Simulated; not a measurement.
# Ge2N (sextet): from Hartree-Fock to the top rungs, cc-pVDZ, part 2 of 2

Gaussian basis; cc-pVDZ, core rule «outside noble gas», up to 29 orbitals frozen. The steps go on from the part before.

## (7) CCSDT(Q) on ROHF

in.yaml

```yaml
crystal:
  periodic: [false, false, false]
  atoms:
    - {symbol: Ge, position_ang: [0.000000, 0.000000, 2.161900]}
    - {symbol: Ge, position_ang: [0.000000, 0.000000, -0.198500]}
    - {symbol: N, position_ang: [0.000000, 0.000000, -1.963400]}
basis:
  gaussian: {orbitals: cc-pVDZ}
magnetization: {spin_polarized: false, initial_magnetization: 5}
correlation: {method: ccsdt_q, electrons: outside_noble_gas}
```

Launch:

```console
dft run in.yaml --threads 1 --pin off --events-out ev --progress --plain --max-ram 2393MiB
```

The log of the run, cut to the lines that bear on the results:

```text
Functional definition: HF
  name "HF"
  cite "Fock, Z. Phys. 61, 126 (1930) doi:10.1007/BF01340294"
  parent pbe
[...]
1316 factors; integrals over basis functions are off by at most 2.2e-7 eV
[...]
mean field -114421.75650590 eV, -4204.9219937395 hartree, gradient 2.8e-6 eV, S^2 8.750000; 31 other end points of the search recorded, 0 dependent functions left out
[...]
determinant -114421.75650590 eV, -4204.9219937395 hartree, with singles and doubles -114428.70670915 eV, -4205.1774089983 hartree
determinant -114421.74551710 eV, -4204.9215899085 hartree, with singles and doubles -114428.72338547 eV, -4205.1780218416 hartree
determinant -114421.21757125 eV, -4204.9021882565 hartree, with singles and doubles -114428.48806206 eV, -4205.1693738657 hartree
determinant -114420.59618465 eV, -4204.8793527202 hartree, with singles and doubles -114428.21910521 eV, -4205.1594898839 hartree
[...]
determinant -114421.21757125 eV, -4204.9021882565 hartree, with singles and doubles -114428.48858193 eV, -4205.1693929705 hartree
determinant -114420.59618465 eV, -4204.8793527202 hartree, with singles and doubles -114428.25243538 eV, -4205.1607147451 hartree
determinant -114420.59601877 eV, -4204.8793466243 hartree, with singles and doubles -114428.25325450 eV, -4205.1607448470 hartree
29 core orbitals not correlated: weight in the atoms' cores, before any rotation towards them, 0.995 or more for the frozen orbitals, at most 0.005 for the correlated occupied ones
reference -114421.74551710 eV, -4204.9215899085 hartree; 9, 4 occupied and 30, 35 virtual orbitals, 1316 factors
second order -5.65759145 eV of doubles, -0.20012385 eV of singles
cycle   1  -6.65489742 eV  change   -7.9e-1 eV  update   9.1e-2
[...]
cycle  43  -7.26673916 eV  change   -3.7e-7 eV  update   7.3e-7
perturbative correction -0.02046709 eV, -0.0007521517 hartree
Total energy: -114429.03272335 eV, -4205.1893897988 hartree
```

It took 2.9 min on 1 thread of Arm Neoverse V2, shared host; peak memory 0.66 GiB.

From the report: correlation -7.2872 eV; T1 0.027; largest double amplitude 0.09.

## (8) CCSDT(Q) on UHF

Edit in.yaml of step 7 so:

```diff
@@ -8,3 +8,3 @@
   gaussian: {orbitals: cc-pVDZ}
-magnetization: {spin_polarized: false, initial_magnetization: 5}
+magnetization: {spin_polarized: true, initial_magnetization: 5}
 correlation: {method: ccsdt_q, electrons: outside_noble_gas}
```

Same command.

The log of the run, cut to the lines that bear on the results:

```text
Functional definition: HF
  name "HF"
  cite "Fock, Z. Phys. 61, 126 (1930) doi:10.1007/BF01340294"
  parent pbe
[...]
1316 factors; integrals over basis functions are off by at most 2.2e-7 eV
[...]
mean field -114422.19146967 eV, -4204.9379783636 hartree, gradient 3.2e-6 eV, S^2 8.875587; 24 other end points of the search recorded, 0 dependent functions left out
determinant -114422.19146967 eV, -4204.9379783636 hartree, with singles and doubles -114428.73730523 eV, -4205.1785333833 hartree
determinant -114421.52409863 eV, -4204.9134529299 hartree, with singles and doubles -114428.50460687 eV, -4205.1699818762 hartree
determinant -114420.95557099 eV, -4204.8925599245 hartree, with singles and doubles -114428.29148331 eV, -4205.1621497299 hartree
determinant -114420.55369873 eV, -4204.8777913915 hartree, with singles and doubles -114427.76386653 eV, -4205.1427601710 hartree
[...]
determinant -114422.19146967 eV, -4204.9379783636 hartree, with singles and doubles -114428.74104727 eV, -4205.1786709008 hartree
determinant -114421.52409863 eV, -4204.9134529299 hartree, with singles and doubles -114428.50555438 eV, -4205.1700166967 hartree
determinant -114420.95557099 eV, -4204.8925599245 hartree, with singles and doubles -114428.31738318 eV, -4205.1631015326 hartree
29 core orbitals not correlated: weight in the atoms' cores, before any rotation towards them, 0.995 or more for the frozen orbitals, at most 0.006 for the correlated occupied ones
reference -114422.19146967 eV, -4204.9379783636 hartree; 9, 4 occupied and 30, 35 virtual orbitals, 1316 factors
second order -5.34990100 eV of doubles, -0.00000000 eV of singles
cycle   1  -6.13798936 eV  change   -7.9e-1 eV  update   9.6e-2
[...]
cycle  42  -6.83318056 eV  change   -3.2e-7 eV  update   8.7e-7
perturbative correction -0.02088444 eV, -0.0007674889 hartree
Total energy: -114429.04553467 eV, -4205.1898606064 hartree
```

Wall time 2.3 min (1 thread of Arm Neoverse V2, shared host); peak memory 0.51 GiB.

From the report: ⟨S²⟩ of the determinant 8.876 (pure sextet: 8.75); correlation -6.8541 eV; T1 0.029; largest double amplitude 0.09.

## (9) CASSCF and MRCISD+Q, 11 electrons in 11 orbitals

in.yaml

```yaml
crystal:
  periodic: [false, false, false]
  atoms:
    - {symbol: Ge, position_ang: [0.000000, 0.000000, 2.161900]}
    - {symbol: Ge, position_ang: [0.000000, 0.000000, -0.198500]}
    - {symbol: N, position_ang: [0.000000, 0.000000, -1.963400]}
basis:
  gaussian: {orbitals: cc-pVDZ}
magnetization: {spin_polarized: false, initial_magnetization: 5}
correlation: {method: fic_mrcisd_q, electrons: outside_noble_gas, active_space: {window: {electrons: 11, orbitals: 11}, shells: [{species: Ge, l: s, shell: 4}, {species: Ge, l: p, shell: 4}, {species: "N", l: p, shell: 2}]}}
```

The command is unchanged.

The log of the run, cut to the lines that bear on the results:

```text
Functional definition: HF
  name "HF"
  cite "Fock, Z. Phys. 61, 126 (1930) doi:10.1007/BF01340294"
  parent pbe
[...]
1316 factors; integrals over basis functions are off by at most 2.2e-7 eV
[...]
mean field -114421.75650590 eV, -4204.9219937395 hartree, gradient 2.8e-6 eV, S^2 8.750000; 26 other end points of the search recorded, 0 dependent functions left out
reference -114421.75650590 eV, -4204.9219937395 hartree; 38, 33 occupied and 30, 35 virtual orbitals, 1316 factors
state -114423.39704332 eV, -4204.9822823777 hartree
contracted CI cycle   1: correlation 0.00000000 eV, 0.0000000000 hartree, residual 1.87e1 eV
contracted CI cycle   2: correlation -4.95272416 eV, -0.1820092559 hartree, residual 3.06e0 eV
contracted CI cycle   3: correlation -5.09907183 eV, -0.1873874334 hartree, residual 6.30e-1 eV
contracted CI cycle   4: correlation -5.10543366 eV, -0.1876212263 hartree, residual 1.66e-1 eV
contracted CI cycle   5: correlation -5.10589102 eV, -0.1876380342 hartree, residual 5.47e-2 eV
contracted CI cycle   6: correlation -5.10594092 eV, -0.1876398679 hartree, residual 1.76e-2 eV
contracted CI cycle   7: correlation -5.10594595 eV, -0.1876400527 hartree, residual 5.26e-3 eV
contracted CI cycle   8: correlation -5.10594640 eV, -0.1876400693 hartree, residual 1.67e-3 eV
state -114423.39704332 eV, -4204.9822823777 hartree; corrected -114428.98692921 eV, -4205.1877068953 hartree
Total energy: -114428.98692921 eV, -4205.1877068953 hartree
Checks for a lower state left out: starts, orbital_swaps
```

It took 42 s on 1 thread of Arm Neoverse V2, shared host; peak memory 0.97 GiB.

From the report: 6,800 determinants; active occupations 1.98, 1.97, 1.90, 1.02, 1.00, 1.00, 0.99, 0.98, 0.10, 0.04, 0.02.

## (10) CASSCF and NEVPT2, 11 electrons in 11 orbitals

in.yaml

```yaml
crystal:
  periodic: [false, false, false]
  atoms:
    - {symbol: Ge, position_ang: [0.000000, 0.000000, 2.161900]}
    - {symbol: Ge, position_ang: [0.000000, 0.000000, -0.198500]}
    - {symbol: N, position_ang: [0.000000, 0.000000, -1.963400]}
basis:
  gaussian: {orbitals: cc-pVDZ}
magnetization: {spin_polarized: false, initial_magnetization: 5}
correlation: {method: sc_nevpt2, electrons: outside_noble_gas, active_space: {window: {electrons: 11, orbitals: 11}, shells: [{species: Ge, l: s, shell: 4}, {species: Ge, l: p, shell: 4}, {species: "N", l: p, shell: 2}]}}
```

Launched as before.

The log of the run, cut to the lines that bear on the results:

```text
Functional definition: HF
  name "HF"
  cite "Fock, Z. Phys. 61, 126 (1930) doi:10.1007/BF01340294"
  parent pbe
[...]
1316 factors; integrals over basis functions are off by at most 2.2e-7 eV
[...]
mean field -114421.75650590 eV, -4204.9219937395 hartree, gradient 2.8e-6 eV, S^2 8.750000; 26 other end points of the search recorded, 0 dependent functions left out
reference -114421.75650590 eV, -4204.9219937395 hartree; 38, 33 occupied and 30, 35 virtual orbitals, 1316 factors
state -114423.39704332 eV, -4204.9822823777 hartree
state -114423.39704332 eV, -4204.9822823777 hartree; corrected -114427.94751363 eV, -4205.1495090773 hartree
Total energy: -114427.94751363 eV, -4205.1495090773 hartree
Checks for a lower state left out: starts, orbital_swaps
```

It took 38 s on 1 thread of Arm Neoverse V2, shared host.

From the report: 6,800 determinants; active occupations 1.98, 1.97, 1.90, 1.02, 1.00, 1.00, 0.99, 0.98, 0.10, 0.04, 0.02.

## (11) Natural occupations

Natural occupations of the CASSCF valence state about the gap (report; correlated orbitals 2 to 11): 1.969, 1.905, 1.018, 1.001, 1.000, 0.987, 0.982, 0.097, 0.041, 0.018. The count of effectively unpaired electrons, Σ n²(2 − n)², is 5.08; a single determinant of this spin has 5.

## (12) Misses and costs

No level here is safe as a reference; RCCSDT(Q) serves as a yardstick only. Rows without a time come out of other runs: HF, MP2 and CCSD of CCSD(T), CCSDT of CCSDT(Q), CASSCF and MRCISD of the multireference runs. The times of RCCSD(T), UCCSD(T) include forces.

Differences are taken before rounding.

```tsv
method	energy from the lowest RHF (kcal/mol)	from RCCSDT(Q) (kcal/mol)	time
RHF	0.00	+167.80	
UHF	-10.03	+157.77	
RMP2	-134.83	+32.97	
UMP2	-133.40	+34.40	
RCCSD	-160.71	+7.09	
UCCSD	-161.07	+6.73	
RCCSD(T)	-165.94	+1.86	99 s
UCCSD(T)	-166.16	+1.64	79 s
BCCD(T)	-165.92	+1.88	96 s
RCCSDT	-167.33	+0.47	
UCCSDT	-167.61	+0.19	
RCCSDT(Q)	-167.80	0	2.9 min
UCCSDT(Q)	-168.09	-0.30	2.3 min
CASSCF valence	-37.84	+129.96	
NEVPT2 valence	-142.77	+25.03	38 s
MRCISD valence	-155.58	+12.22	
MRCISD+Q valence	-166.74	+1.06	42 s
```

Among the levels timed on like hardware and quicker than the yardstick, those that no quicker one beats, quickest first: NEVPT2 valence (38 s, +25.03 kcal/mol); MRCISD+Q valence (42 s, +1.06 kcal/mol); UCCSDT(Q) (2.3 min, -0.30 kcal/mol).

Not comparable, so not listed: CISD (they don't share determinant, frozen orbitals or solution with the rows shown, or repeat one).

## (13) Outcome

This closing draws on all 2 parts.

```
                       quantity            value
 RCCSDT(Q) below the RHF energy       -7.2764 eV
            RMP2 from RCCSDT(Q)  +32.97 kcal/mol
            UMP2 from RCCSDT(Q)  +34.40 kcal/mol
           RCCSD from RCCSDT(Q)   +7.09 kcal/mol
        RCCSD(T) from RCCSDT(Q)   +1.86 kcal/mol
        UCCSD(T) from RCCSDT(Q)   +1.64 kcal/mol
       UCCSDT(Q) from RCCSDT(Q)   -0.30 kcal/mol
  NEVPT2 valence from RCCSDT(Q)  +25.03 kcal/mol
MRCISD+Q valence from RCCSDT(Q)   +1.06 kcal/mol
                  T1 diagnostic            0.026
 effectively unpaired electrons             5.08
```

In words: RCCSD(T) lands +1.86 kcal/mol from the yardstick (1.1 % of the correlation energy). One determinant dominates. Coupled cluster took another determinant than the lowest Hartree-Fock one. Warnings: spin contamination; coupled cluster took another determinant than the lowest.
